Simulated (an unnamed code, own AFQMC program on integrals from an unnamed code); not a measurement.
# WS (singlet): AFQMC on the coupled-cluster ladder at distance W1–S2 = 2.444 Å, def2-SVP

Aim: compute WS (singlet) with auxiliary-field quantum Monte Carlo on the same integrals as coupled cluster, and set the energies side by side.

Program: unnamed code, Gaussian basis, and an in-house AFQMC program on its integrals; all values are calculated. Level of theory: def2-SVP, frozen cores. These are calculated values, not measurements.

Plan: PBE (unrestricted); r2SCAN (unrestricted); PBE0 (unrestricted); B3LYP (unrestricted); wB97M-V (unrestricted); B2PLYP (unrestricted); CCSD(T) on RHF; CCSDT(Q) on RHF; UHF; CCSD(T) on UHF; Phaseless AFQMC, CISD trial on UHF; Free-projection AFQMC, first-order trial on UHF.

21 further runs of the same task are left out: 4 for a known fault of the program, 17 that didn't finish. Runs told in other sessions of the task aren't counted.

## Step 1: What is computed

The geometry derives from a PBE0/def2-TZVP stationary point (not a proven minimum). One bond is set to the value named and the two fragments are kept rigid. No spin-orbit coupling is included. Elements past krypton take def2 core potentials.

2 atoms, charge 0, spin multiplicity 1.

Atoms are counted from 1 here; the program's logs count them from 0.

Bond lengths: W1–S2 2.444 Å.

## Step 2: PBE (unrestricted)

Contents of in.yaml:

```yaml
crystal:
  periodic: [false, false, false]
  atoms:
    - {symbol: W, position_ang: [0.000000, 0.000000, 0.000000]}
    - {symbol: S, position_ang: [0.000000, 0.000000, 2.444000]}
basis:
  gaussian: {orbitals: def2-SVP}
magnetization: {spin_polarized: true, initial_magnetization: 0}
hamiltonian: {xc: {name: PBE}}
output: {orbitals: {seedname: orbitals}}
```

Launch:

```sh
> dft run in.yaml --threads 1 --pin off --events-out ev --progress --plain --max-ram 1382MiB
```

Output:

```text
Functional definition: PBE
  name "PBE"
  cite "Perdew, Burke & Ernzerhof, Phys. Rev. Lett. 77, 3865 (1996) doi:10.1103/PhysRevLett.77.3865"
  parent pbe
  parameter kappa = 0.804
  parameter beta = 0.06672455060314922
  exchange = pbe_x(kappa = kappa, mu = beta*pi^2/3)
  correlation = pbe_c(beta = beta)
512 factors; their error is unknown
mean field evaluation 1: about -12648.2810 eV, gradient 1.4e1 eV
mean field evaluation 2: about -12583.1548 eV, gradient 9.9e1 eV
mean field evaluation 4: about -12646.8800 eV, gradient 2.2e1 eV
mean field evaluation 8: about -12649.4445 eV, gradient 2.9e-4 eV
mean field evaluation 16: about -12649.5211 eV, gradient 7.6e-1 eV
mean field evaluation 32: about -12650.1106 eV, gradient 9.8e-5 eV
mean field evaluation 64: about -12649.5084 eV, gradient 5.1e-1 eV
mean field evaluation 96: about -12649.0940 eV, gradient 7.5e0 eV
mean field evaluation 128: about -12650.1020 eV, gradient 4.1e-1 eV
mean field evaluation 160: about -12649.9367 eV, gradient 7.5e-1 eV
mean field evaluation 192: about -12649.1966 eV, gradient 6.6e0 eV
mean field evaluation 224: about -12649.7606 eV, gradient 3.0e0 eV
mean field evaluation 256: about -12649.9792 eV, gradient 5.2e-1 eV
mean field -12650.11060217 eV, -464.8829900769 hartree, gradient 9.8e-6 eV, S^2 1.251162; 26 other end points of the search recorded, 0 dependent functions left out
reference -12650.11063358 eV, -464.8829912313 hartree; 15, 15 occupied and 35, 35 virtual orbitals, 512 factors
Total energy: -12650.11063358 eV, -464.8829912313 hartree
```

It took 19 s on 1 thread of Intel Xeon Platinum 8488C (Sapphire Rapids), shared host.

From the report: ⟨S²⟩ of the determinant 1.251 (pure singlet: 0.00). The determinant of PBE (⟨S²⟩ 1.25) is far from a pure spin state, so its energy mixes those of several spin states; that is harmless only where they are near-degenerate.

## Step 3: r2SCAN (unrestricted)

in.yaml: that of step 2 with these lines changed.

```diff
@@ -8,3 +8,2 @@
 magnetization: {spin_polarized: true, initial_magnetization: 0}
-hamiltonian: {xc: {name: PBE}}
-output: {orbitals: {seedname: orbitals}}
+hamiltonian: {xc: {name: r2SCAN}}
```

The command is unchanged.

Output (excerpt; [...] marks lines left out):

```text
Functional definition: r2SCAN
  name "r2SCAN"
  cite "Furness, Kaplan, Ning, Perdew & Sun, J. Phys. Chem. Lett. 11, 8208 (2020) doi:10.1021/acs.jpclett.0c02405"
  cite "Furness, Kaplan, Ning, Perdew & Sun, J. Phys. Chem. Lett. 11, 9248 (2020) doi:10.1021/acs.jpclett.0c03077"
  parent r2scan
[...]
512 factors; their error is unknown
[...]
mean field -12653.83425401 eV, -465.0198317578 hartree, gradient 2.1e-6 eV, S^2 1.657885; 27 other end points of the search recorded, 0 dependent functions left out
reference -12653.83427293 eV, -465.0198324532 hartree; 15, 15 occupied and 35, 35 virtual orbitals, 512 factors
Total energy: -12653.83427293 eV, -465.0198324532 hartree
```

Run time: 57 s. Hardware: 1 thread of Intel Xeon Platinum 8488C (Sapphire Rapids), shared host.

From the report: ⟨S²⟩ of the determinant 1.658 (pure singlet: 0.00). The determinant of r2SCAN (⟨S²⟩ 1.66) is far from a pure spin state, so its energy mixes those of several spin states; that is harmless only where they are near-degenerate.

## Step 4: PBE0 (unrestricted)

in.yaml: that of step 3 with these lines changed.

```diff
@@ -8,2 +8,3 @@
 magnetization: {spin_polarized: true, initial_magnetization: 0}
-hamiltonian: {xc: {name: r2SCAN}}
+hamiltonian: {xc: {name: PBE0}}
+output: {orbitals: {seedname: orbitals}}
```

Same command.

Output (excerpt; [...] marks lines left out):

```text
Functional definition: PBE0
  name "PBE0"
  cite "Adamo & Barone, J. Chem. Phys. 110, 6158 (1999) doi:10.1063/1.478522"
  cite "Perdew, Burke & Ernzerhof, Phys. Rev. Lett. 77, 3865 (1996) doi:10.1103/PhysRevLett.77.3865"
  parent pbe
[...]
475 factors; integrals over basis functions are off by at most 1.0e-3 eV
[...]
mean field -12649.16700345 eV, -464.8483134635 hartree, gradient 8.4e-6 eV, S^2 1.550902; 12 other end points of the search recorded, 0 dependent functions left out
reference -12649.16702745 eV, -464.8483143454 hartree; 15, 15 occupied and 35, 35 virtual orbitals, 475 factors
Total energy: -12649.16702745 eV, -464.8483143454 hartree
```

Run time: 15 s. Hardware: 1 thread of Intel Xeon Platinum 8488C (Sapphire Rapids), shared host.

From the report: ⟨S²⟩ of the determinant 1.551 (pure singlet: 0.00). The determinant of PBE0 (⟨S²⟩ 1.55) is far from a pure spin state, so its energy mixes those of several spin states; that is harmless only where they are near-degenerate.

## Step 5: B3LYP (unrestricted)

in.yaml: that of step 4 with these lines changed.

```diff
@@ -8,3 +8,2 @@
 magnetization: {spin_polarized: true, initial_magnetization: 0}
-hamiltonian: {xc: {name: PBE0}}
-output: {orbitals: {seedname: orbitals}}
+hamiltonian: {xc: {name: B3LYP}}
```

Launched as before.

Output (excerpt; [...] marks lines left out):

```text
Functional definition: B3LYP
  name "B3LYP"
  cite "Stephens, Devlin, Chabalowski & Frisch, J. Phys. Chem. 98, 11623 (1994) doi:10.1021/j100096a001"
  cite "Becke, Phys. Rev. A 38, 3098 (1988) doi:10.1103/PhysRevA.38.3098"
  cite "Lee, Yang & Parr, Phys. Rev. B 37, 785 (1988) doi:10.1103/PhysRevB.37.785"
  cite "Vosko, Wilk & Nusair, Can. J. Phys. 58, 1200 (1980) doi:10.1139/p80-159"
[...]
475 factors; integrals over basis functions are off by at most 1.0e-3 eV
[...]
mean field -12654.68056818 eV, -465.0509332302 hartree, gradient 9.5e-6 eV, S^2 1.227799; 9 other end points of the search recorded, 0 dependent functions left out
reference -12654.68074889 eV, -465.0509398711 hartree; 15, 15 occupied and 35, 35 virtual orbitals, 475 factors
Total energy: -12654.68074889 eV, -465.0509398711 hartree
```

It took 12 s on 1 thread of Intel Xeon Platinum 8488C (Sapphire Rapids), shared host.

From the report: ⟨S²⟩ of the determinant 1.228 (pure singlet: 0.00). The determinant of B3LYP (⟨S²⟩ 1.23) is far from a pure spin state, so its energy mixes those of several spin states; that is harmless only where they are near-degenerate.

## Step 6: wB97M-V (unrestricted)

in.yaml: that of step 5 with these lines changed.

```diff
@@ -8,2 +8,3 @@
 magnetization: {spin_polarized: true, initial_magnetization: 0}
-hamiltonian: {xc: {name: B3LYP}}
+hamiltonian: {xc: {name: wB97M-V}}
+output: {orbitals: {seedname: orbitals}}
```

The command is unchanged.

Output (excerpt; [...] marks lines left out):

```text
Functional definition: wB97M-V
  name "wB97M-V"
  cite "Mardirossian & Head-Gordon, J. Chem. Phys. 144, 214110 (2016) doi:10.1063/1.4952647"
  cite "Becke, J. Chem. Phys. 107, 8554 (1997) doi:10.1063/1.475007"
  cite "Vydrov & Van Voorhis, J. Chem. Phys. 133, 244103 (2010) doi:10.1063/1.3521275"
  # Of w^i u^j: cxij and so on, Table III.
[...]
  gx(w, u) = 1 - cx + cx01*u + cx10*w
  gss(w, u) = css00 + css04*u^4 + css10*w + css20*w^2 + css43*w^4*u^3
  gos(w, u) = cos00 + cos10*w + (cos20 + cos21*u)*w^2 + (cos60 + cos61*u)*w^6
[...]
      + integral(e_c_pw_mod_opposite_spin*gos(b97_w_opposite, b97_u_opposite)) + vv10(b, c)
475 factors; integrals over basis functions are off by at most 1.0e-3 eV
126 factors; integrals over basis functions are off by at most 8.3e-4 eV
[...]
mean field -12649.89052583 eV, -464.8749024206 hartree, gradient 5.6e-6 eV, S^2 1.343462; 12 other end points of the search recorded, 0 dependent functions left out
reference -12649.89056229 eV, -464.8749037604 hartree; 15, 15 occupied and 35, 35 virtual orbitals, 475 factors
Total energy: -12649.89056229 eV, -464.8749037604 hartree
```

It took 1.8 min on 1 thread of Intel Xeon Platinum 8488C (Sapphire Rapids), shared host; peak memory 0.3 GiB.

From the report: ⟨S²⟩ of the determinant 1.343 (pure singlet: 0.00). The determinant of wB97M-V (⟨S²⟩ 1.34) is far from a pure spin state, so its energy mixes those of several spin states; that is harmless only where they are near-degenerate.

## Step 7: B2PLYP (unrestricted)

in.yaml: that of step 6 with these lines changed.

```diff
@@ -8,3 +8,3 @@
 magnetization: {spin_polarized: true, initial_magnetization: 0}
-hamiltonian: {xc: {name: wB97M-V}}
-output: {orbitals: {seedname: orbitals}}
+hamiltonian: {xc: {name: B2PLYP}}
+correlation: {electrons: outside_noble_gas}
```

The command is unchanged.

Output (excerpt; [...] marks lines left out):

```text
Functional definition: B2PLYP
  name "B2PLYP"
  cite "Grimme, J. Chem. Phys. 124, 034108 (2006) doi:10.1063/1.2148954"
  cite "Becke, Phys. Rev. A 38, 3098 (1988) doi:10.1103/PhysRevA.38.3098"
  cite "Lee, Yang & Parr, Phys. Rev. B 37, 785 (1988) doi:10.1103/PhysRevB.37.785"
[...]
475 factors; integrals over basis functions are off by at most 1.0e-3 eV
[...]
mean field -12641.55516474 eV, -464.5685835505 hartree, gradient 8.7e-9 eV, S^2 2.440639; 31 other end points of the search recorded, 0 dependent functions left out
9 core orbitals not correlated: weight in the atoms' cores, before any rotation towards them, 0.999 or more for the frozen orbitals, at most 0.000 for the correlated occupied ones
reference -12641.55527851 eV, -464.5685877311 hartree; 6, 6 occupied and 35, 35 virtual orbitals, 475 factors
second order -7.89905183 eV of doubles, -0.00000000 eV of singles
Total energy: -12643.68802250 eV, -464.6469646273 hartree
```

Run time: 53 s. Hardware: 1 thread of Intel Xeon Platinum 8488C (Sapphire Rapids), shared host.

From the report: ⟨S²⟩ of the determinant 2.441 (pure singlet: 0.00). The determinant of B2PLYP (⟨S²⟩ 2.44) is far from a pure spin state, so its energy mixes those of several spin states; that is harmless only where they are near-degenerate.

## Step 8: CCSD(T) on RHF

Contents of in.yaml:

```yaml
crystal:
  periodic: [false, false, false]
  atoms:
    - {symbol: W, position_ang: [0.000000, 0.000000, 0.000000]}
    - {symbol: S, position_ang: [0.000000, 0.000000, 2.444000]}
basis:
  gaussian: {orbitals: def2-SVP}
magnetization: {spin_polarized: false}
correlation: {method: ccsd_t, electrons: outside_noble_gas, hamiltonian_folder: ham}
```

Launched as before.

Output (excerpt; [...] marks lines left out):

```text
Functional definition: HF
  name "HF"
  cite "Fock, Z. Phys. 61, 126 (1930) doi:10.1007/BF01340294"
  parent pbe
[...]
475 factors; integrals over basis functions are off by at most 1.0e-3 eV
[...]
mean field -12615.88869298 eV, -463.6253581106 hartree, gradient 3.7e-6 eV, S^2 0.000000; 11 other end points of the search recorded, 0 dependent functions left out; unrestricted orbitals would lower it
[...]
determinant -12615.88869298 eV, -463.6253581106 hartree, with singles and doubles -12623.67768746 eV, -463.9115983782 hartree
determinant -12614.59068914 eV, -463.5776573493 hartree, with singles and doubles -12621.73790426 eV, -463.8403126603 hartree
determinant -12614.06142332 eV, -463.5582071891 hartree, with singles and doubles -12621.47460523 eV, -463.8306365993 hartree
determinant -12613.38792366 eV, -463.5334565332 hartree, with singles and doubles -12621.64726992 eV, -463.8369819096 hartree
unrestricted determinant -12617.76615236 eV, -463.6943534703 hartree, S^2 2.7628
9 core orbitals not correlated: weight in the atoms' cores, before any rotation towards them, 0.999 or more for the frozen orbitals, at most 0.000 for the correlated occupied ones
reference -12615.88869298 eV, -463.6253581106 hartree; 6, 6 occupied and 35, 35 virtual orbitals, 475 factors
second order -7.21642385 eV of doubles, -0.00000000 eV of singles
cycle   1  -7.79401084 eV  change   -5.0e-3 eV  update   1.0e-2
[...]
cycle  17  -7.81293427 eV  change    2.4e-6 eV  update   5.7e-6
perturbative correction -0.83372207 eV, -0.0306387209 hartree
Total energy: -12624.53534932 eV, -463.9431168701 hartree
```

Wall time 12 s (1 thread of Intel Xeon Platinum 8488C (Sapphire Rapids), shared host).

From the report: correlation -8.6467 eV; T1 0.096; largest double amplitude 0.14.

This run also writes the integrals to the folder ham.

[end of part 1 of 2]
